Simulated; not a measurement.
**Nb2Ru under changes of volume**

One of the cells (16.906 Å³/atom); the others are scaled copies at fixed shape and fractional positions:

```xyz
3
Lattice="0.0000 2.3297 6.6222 1.6438 0.0000 6.6222 1.6438 2.3297 0.0000" Properties=species:S:1:pos:R:3 pbc="T T T"
Ru    0.0000    0.0000    0.0000
Nb    1.6438    2.3297    8.7467
Nb    1.6438    2.3297    4.4977
```

The cell comes from a database or a generator and needn't be the stable form of this composition.

| Quantity | Value |
| --- | --- |
| Program | unnamed code |
| Functional | PBEsol |
| Potentials or basis | all-electron LAPW, scalar-relativistic |
| Cutoff | 261 eV (chosen from the basis error) |
| Basis error allowed | 0.001 eV/atom |
| k mesh | 10 × 10 × 10 |
| Occupations | fermi-dirac, width 0.05 eV |
| Spin | no spin polarisation |

```csv
volume (Å³/atom),energy over the lowest point (meV/atom),pressure (GPa),largest force (eV/Å)
15.892,2.03,3.5,0.088
16.230,0.00,-1.4,0.019
16.568,7.74,-5.8,0.043
16.906,24.24,-9.7,0.099
17.244,48.59,-13.2,0.147
17.582,79.98,-16.4,0.190
17.920,?,?,?
```

Problem. What does the run at 17.920 Å³/atom give?

Solution. Energy over the lowest point 117.67 meV/atom; pressure -19.2 GPa; largest force 0.228 eV/Å.

Worked out: A Birch-Murnaghan fit of order 3 (a polynomial in V^(-2/3)) to the other rows has its minimum at 16.13 Å³/atom with B0 = V·E''(V) = 228 GPa and B' = 4.2 at fixed shape and positions, which overstates the stiffness. It gives 117.68 meV/atom at 17.920 Å³/atom, against the run's 117.67, and -dE/dV = -19.3 GPa, against -19.2.

Energies are extrapolated to zero smearing.

The runs don't all hold the same shells in valence.

Run times: 7 timed runs behind this (PBEsol single point; inputs of 3 atoms) took 83 to 94 s of wall time each (median 85 s), on 2 threads of Arm Neoverse V1. Launch command: `dft run input.yaml --threads 2 --pin off --max-ram 8192MiB --backend cpu --events-out ev --progress --plain --runs-dir out`. The hosts were shared, so the times are rough. The program was a development build.
